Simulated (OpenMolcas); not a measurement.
# Pm²⁺ among point charges: CASSCF levels and susceptibility

How does a field of 7 point charges split the states of Pm²⁺, and what χT follows?

Method: state-averaged CASSCF, spin-orbit coupling by RASSI with atomic mean-field integrals. Code: OpenMolcas 26.06.

### 1 Starting point

| Item | Value |
| --- | --- |
| Species | Pm²⁺ (promethium, Z = 61, 59 electrons) |
| Basis | ANO-RCC-VDZP [7s6p4d2f1g], 68 functions |
| Scalar Hamiltonian | DKH2, point nucleus |
| Inactive shells | 1s 2s 2p 3s 3p 3d 4s 4p 4d 5s 5p |
| Active space | 5 electrons in 7 orbitals (4f) |
| Some configurations of this space | 4f5 |
| Orbitals | optimised for the highest spin of each parity, averaged over all roots |

Outer shells as boxes (Hund's rule):

4f5
```
4f [↑ ][↑ ][↑ ][↑ ][↑ ][  ][  ]
```

The ion sits among 7 point charges of -0.25 e arranged as a pentagonal bipyramid (D5h), 2.21 Å from the ion.

The work runs as a chain of OpenMolcas steps in one folder; each step below is one input file. Labels, J, g values, rates, χT and fits are worked out afterwards by a script from the matrices that RASSI stores.

### 2 One- and two-electron integrals

a.inp

```
&GATEWAY
Coord
1

Pm 0.0 0.0 0.0
Basis=ANO-RCC-VDZP
Group=NoSym
NoMove
AngMom=0.0 0.0 0.0
AMFI
XField
7 Angstrom 0
2.210000 0.000000 0.000000 -0.250000
0.682928 2.101835 0.000000 -0.250000
-1.787928 1.299005 0.000000 -0.250000
-1.787928 -1.299005 0.000000 -0.250000
0.682928 -2.101835 0.000000 -0.250000
0.000000 0.000000 2.210000 -0.250000
0.000000 0.000000 -2.210000 -0.250000
&SEWARD
```

On the command line:

```
$ OMP_NUM_THREADS=1 MOLCAS_MEM=2252 MOLCAS_PROJECT=a pymolcas a.inp > a.log
```

The program printed:

```text
Basis set label: PM.ANO-RCC...7S6P4D2F1G.

      Electronic valence basis set:
      ------------------
      Associated Effective Charge  61.000000 au
      Associated Actual Charge     61.000000 au
      Nuclear Model: Point charge

      Shell  nPrim  nBasis  Cartesian Spherical Contaminant
         s      25       7        X
         p      22       6        X
         d      15       4                 X
         f      11       2                 X
         g       4       1                 X
                  Relativistic Douglas-Kroll-Hess integrals:
                    - DKH order of Hamiltonian: 2
                    - DKH order of Properties : 0
                  Atomic mean-field integrals
```

### 3 CASSCF: sextets, 21 roots

a.inp

```
&RASSCF
FileOrb=start.orb
Symmetry=1
Spin=6
nActEl=5 0 0
Inactive=27
Ras2=7
CIRoot=21 21 1
SDav=21
CIMx=300
Iter=120 100
PrWF=0.3
OrbListing=Nothing
MaxOrb=0
>>> COPY $Project.JobIph JOB001
```

start.orb holds the contracted functions of the basis, ordered by shell, or the orbitals of the step before.

The program printed:

```text
Wave function specifications:
      -----------------------------

      Number of closed shell electrons          54
      Number of electrons in active shells       5
      Max number of holes in RAS1 space          0
      Max nr of electrons in RAS3 space          0
      Number of inactive orbitals               27
      Number of active orbitals                  7
      Number of secondary orbitals              34
      Spin quantum number                      2.5
      State symmetry                             1
Orbital specifications:
      -----------------------

      Symmetry species                           1
                                                 a
      Frozen orbitals                            0
      Inactive orbitals                         27
      Active orbitals                            7
      RAS1 orbitals                              0
      RAS2 orbitals                              7
      RAS3 orbitals                              0
      Secondary orbitals                        34
      Deleted orbitals                           0
      Number of basis functions                 68
      Number of CSFs                            21
      Number of root(s) required                21
      Iter CI   SX   CI       RASSCF       Energy    max ROT     max BLB   max BLB  Level Ln srch  Step   QN
          iter iter root      energy       change     param      element    value   shift minimum  type update
 Nr of preliminary CI iterations:   1
      Total energies have been shifted. Add               -10000.00 au
        1   1    8    0   -12.43960148    0.00E+00   1.23E-02   24  35 1  5.26E-02*  0.70   0.00    SX    NO
        2   1    8    0   -12.44189946   -2.30E-03* -4.45E-03   24  35 1  2.34E-02*  0.68   0.00    SX    NO
        3   1    7    0   -12.44228965   -3.90E-04*  2.28E-03   24  35 1  6.61E-03*  0.69   0.00    SX    NO
        4   1    7    0   -12.44236329   -7.36E-05* -8.69E-04   24  35 1  3.34E-03*  0.69   0.00    SX    NO
        5   1    7    0   -12.44237891   -1.56E-05*  8.70E-04   24  35 1  8.33E-04*  0.69   0.96    QN   YES
        6   1    6    0   -12.44238356   -4.65E-06*  4.33E-04   34  47 1  3.01E-04*  0.69   1.50    LS   YES
        7   1    6    0   -12.44238414   -5.78E-07* -5.68E-04   24  35 1 -4.10E-04*  0.69   1.00    QN   YES
        8   1    6    0   -12.44238470   -5.61E-07* -8.50E-04   24  35 1 -2.57E-04*  0.69   2.50    LS   YES
        9   1    6    0   -12.44238522   -5.19E-07* -7.24E-04   25  37 1 -2.02E-04*  0.69   1.85    LS   YES
       10   1    6    0   -12.44238536   -1.39E-07* -2.00E-04   25  37 1 -2.70E-04*  0.69   1.00    QN   YES
       11   1    6    0   -12.44238549   -1.28E-07* -1.10E-04   24  35 1  1.45E-04*  0.69   1.55    LS   YES
       12   1    5    0   -12.44238550   -1.84E-08*  4.20E-05   24  35 1  1.33E-04*  0.69   1.00    QN   YES
       13   1    5    0   -12.44238551   -1.11E-08*  1.38E-05   24  35 1  2.86E-05   0.69   1.32    QN   YES
       14   1    3    0   -12.44238552   -7.64E-10   8.29E-07   24  36 1 -4.22E-06   0.69   1.04    QN   YES
      Convergence after 14 iterations
       15   1    3    0   -12.44238552   -1.64E-11   8.29E-07   24  35 1 -1.07E-06   0.69   1.04    QN   YES
      Natural orbitals and occupation numbers for root  1
      sym 1:   0.500001   1.000000   0.500001   1.000000   0.499999   1.000000   0.499999
      Natural orbitals and occupation numbers for root  2
      sym 1:   0.499999   1.000000   0.500001   1.000000   0.500001   1.000000   0.499999
      Natural orbitals and occupation numbers for root  3
      sym 1:   1.000000   0.845285   0.845285   0.309431   0.309431   0.845284   0.845284
::    RASSCF root number  1 Total energy: -10012.47019491
::    RASSCF root number  2 Total energy: -10012.47019491
::    RASSCF root number  3 Total energy: -10012.47002614
::    RASSCF root number  4 Total energy: -10012.47002614
::    RASSCF root number  5 Total energy: -10012.46993343
::    RASSCF root number  6 Total energy: -10012.46993260
::    RASSCF root number  7 Total energy: -10012.46963264
::    RASSCF root number  8 Total energy: -10012.46963264
::    RASSCF root number  9 Total energy: -10012.46928948
::    RASSCF root number 10 Total energy: -10012.46928948
::    RASSCF root number 11 Total energy: -10012.46915827
::    RASSCF root number 12 Total energy: -10012.44249843
::    RASSCF root number 13 Total energy: -10012.44249843
::    RASSCF root number 14 Total energy: -10012.44248270
::    RASSCF root number 15 Total energy: -10012.44245168
::    RASSCF root number 16 Total energy: -10012.44245168
::    RASSCF root number 17 Total energy: -10012.44213761
::    RASSCF root number 18 Total energy: -10012.44213761
::    RASSCF root number 19 Total energy: -10012.34254487
::    RASSCF root number 20 Total energy: -10012.34179111
::    RASSCF root number 21 Total energy: -10012.34179110
```

### 4 Reference wave functions, quartets, 162 roots

a.inp

```
&RASSCF
FileOrb=start.orb
Symmetry=1
Spin=4
nActEl=5 0 0
Inactive=27
Ras2=7
CIRoot=162 162 1
SDav=224
CIMx=300
Iter=120 100
PrWF=0.3
OrbListing=Nothing
MaxOrb=0
CIOnly
>>> COPY $Project.JobIph JOB002
```

The program printed:

```text
Wave function specifications:
      -----------------------------

      Number of closed shell electrons          54
      Number of electrons in active shells       5
      Max number of holes in RAS1 space          0
      Max nr of electrons in RAS3 space          0
      Number of inactive orbitals               27
      Number of active orbitals                  7
      Number of secondary orbitals              34
      Spin quantum number                      1.5
      State symmetry                             1
Orbital specifications:
      -----------------------

      Symmetry species                           1
                                                 a
      Frozen orbitals                            0
      Inactive orbitals                         27
      Active orbitals                            7
      RAS1 orbitals                              0
      RAS2 orbitals                              7
      RAS3 orbitals                              0
      Secondary orbitals                        34
      Deleted orbitals                           0
      Number of basis functions                 68
      Number of CSFs                           224
      Number of root(s) required               162
      Iter CI   SX   CI       RASSCF       Energy    max ROT     max BLB   max BLB  Level Ln srch  Step   QN
          iter iter root      energy       change     param      element    value   shift minimum  type update
 Nr of preliminary CI iterations:   1
        1   1    0    0-10012.33191231    0.00E+00   0.00E+00   28  53 1 -9.71E-03*  0.00   0.00    SX    NO
      Natural orbitals and occupation numbers for root  1
      sym 1:   0.581590   0.849412   0.718021   0.581590   0.701953   0.849412   0.718021
      Natural orbitals and occupation numbers for root  2
      sym 1:   0.581582   0.849497   0.717931   0.581582   0.701980   0.849497   0.717931
      Natural orbitals and occupation numbers for root  3
      sym 1:   0.621306   0.893205   0.692981   0.584599   0.621306   0.893205   0.693398
::    RASSCF root number  1 Total energy: -10012.37968930
::    RASSCF root number  2 Total energy: -10012.37968826
::    RASSCF root number  3 Total energy: -10012.37968713
::    RASSCF root number  4 Total energy: -10012.37968713
::    RASSCF root number  5 Total energy: -10012.37952065
::    RASSCF root number  6 Total energy: -10012.37952065
::    RASSCF root number  7 Total energy: -10012.37927301
::    RASSCF root number  8 Total energy: -10012.37927301
::    RASSCF root number  9 Total energy: -10012.37926267
::    RASSCF root number 10 Total energy: -10012.37926267
::    RASSCF root number 11 Total energy: -10012.37902081
::    RASSCF root number 12 Total energy: -10012.37902081
::    RASSCF root number 13 Total energy: -10012.37891060
::    RASSCF root number 14 Total energy: -10012.37835016
::    RASSCF root number 15 Total energy: -10012.37835016
::    RASSCF root number 16 Total energy: -10012.37826080
::    RASSCF root number 17 Total energy: -10012.37826080
::    RASSCF root number 18 Total energy: -10012.37824521
::    RASSCF root number 19 Total energy: -10012.37824521
::    RASSCF root number 20 Total energy: -10012.37820000
::    RASSCF root number 21 Total energy: -10012.37812271
::    RASSCF root number 22 Total energy: -10012.37812271
::    RASSCF root number 23 Total energy: -10012.37809893
::    RASSCF root number 24 Total energy: -10012.37809694
::    RASSCF root number 25 Total energy: -10012.37800179
::    RASSCF root number 26 Total energy: -10012.37800179
::    RASSCF root number 27 Total energy: -10012.37800172
::    RASSCF root number 28 Total energy: -10012.37800172
::    RASSCF root number 29 Total energy: -10012.37788644
::    RASSCF root number 30 Total energy: -10012.37788644
```

CIOnly: the orbitals of an earlier block are kept, and only the CI is solved.

### 5 Reference wave functions, doublets, 162 roots

a.inp

```
&RASSCF
FileOrb=start.orb
Symmetry=1
Spin=2
nActEl=5 0 0
Inactive=27
Ras2=7
CIRoot=162 162 1
SDav=490
CIMx=300
Iter=120 100
PrWF=0.3
OrbListing=Nothing
MaxOrb=0
CIOnly
>>> COPY $Project.JobIph JOB003
```

The program printed:

```text
Wave function specifications:
      -----------------------------

      Number of closed shell electrons          54
      Number of electrons in active shells       5
      Max number of holes in RAS1 space          0
      Max nr of electrons in RAS3 space          0
      Number of inactive orbitals               27
      Number of active orbitals                  7
      Number of secondary orbitals              34
      Spin quantum number                      0.5
      State symmetry                             1
Orbital specifications:
      -----------------------

      Symmetry species                           1
                                                 a
      Frozen orbitals                            0
      Inactive orbitals                         27
      Active orbitals                            7
      RAS1 orbitals                              0
      RAS2 orbitals                              7
      RAS3 orbitals                              0
      Secondary orbitals                        34
      Deleted orbitals                           0
      Number of basis functions                 68
      Number of CSFs                           490
      Number of root(s) required               162
      Iter CI   SX   CI       RASSCF       Energy    max ROT     max BLB   max BLB  Level Ln srch  Step   QN
          iter iter root      energy       change     param      element    value   shift minimum  type update
 Nr of preliminary CI iterations:   1
        1   1    0    0-10012.30446854    0.00E+00   0.00E+00   28  53 1 -1.24E-02*  0.00   0.00    SX    NO
      Natural orbitals and occupation numbers for root  1
      sym 1:   0.643968   0.829755   0.811540   0.429664   0.643968   0.829756   0.811348
      Natural orbitals and occupation numbers for root  2
      sym 1:   0.643968   0.829755   0.811348   0.429664   0.643968   0.829756   0.811540
      Natural orbitals and occupation numbers for root  3
      sym 1:   0.635064   0.907784   0.611665   0.635064   0.611665   0.907784   0.690974
::    RASSCF root number  1 Total energy: -10012.33430166
::    RASSCF root number  2 Total energy: -10012.33430166
::    RASSCF root number  3 Total energy: -10012.33429263
::    RASSCF root number  4 Total energy: -10012.33429181
::    RASSCF root number  5 Total energy: -10012.33418054
::    RASSCF root number  6 Total energy: -10012.33418054
::    RASSCF root number  7 Total energy: -10012.33411521
::    RASSCF root number  8 Total energy: -10012.33411521
::    RASSCF root number  9 Total energy: -10012.33403586
::    RASSCF root number 10 Total energy: -10012.33403586
::    RASSCF root number 11 Total energy: -10012.33390503
::    RASSCF root number 12 Total energy: -10012.33390503
::    RASSCF root number 13 Total energy: -10012.33381666
::    RASSCF root number 14 Total energy: -10012.33381666
::    RASSCF root number 15 Total energy: -10012.33378568
::    RASSCF root number 16 Total energy: -10012.33361311
::    RASSCF root number 17 Total energy: -10012.33361311
::    RASSCF root number 18 Total energy: -10012.32835242
::    RASSCF root number 19 Total energy: -10012.32835070
::    RASSCF root number 20 Total energy: -10012.32822264
::    RASSCF root number 21 Total energy: -10012.32822264
::    RASSCF root number 22 Total energy: -10012.32819652
::    RASSCF root number 23 Total energy: -10012.32819652
::    RASSCF root number 24 Total energy: -10012.32797207
::    RASSCF root number 25 Total energy: -10012.32797207
::    RASSCF root number 26 Total energy: -10012.32771614
::    RASSCF root number 27 Total energy: -10012.32771614
::    RASSCF root number 28 Total energy: -10012.32753927
::    RASSCF root number 29 Total energy: -10012.32753927
::    RASSCF root number 30 Total energy: -10012.32753287
```

CIOnly: the orbitals of an earlier block are kept, and only the CI is solved.

(Part 1 of 2 ends here.)

The OpenMolcas run behind this took 80 s of wall time on one thread of Arm Neoverse V1. The host was shared with other jobs.
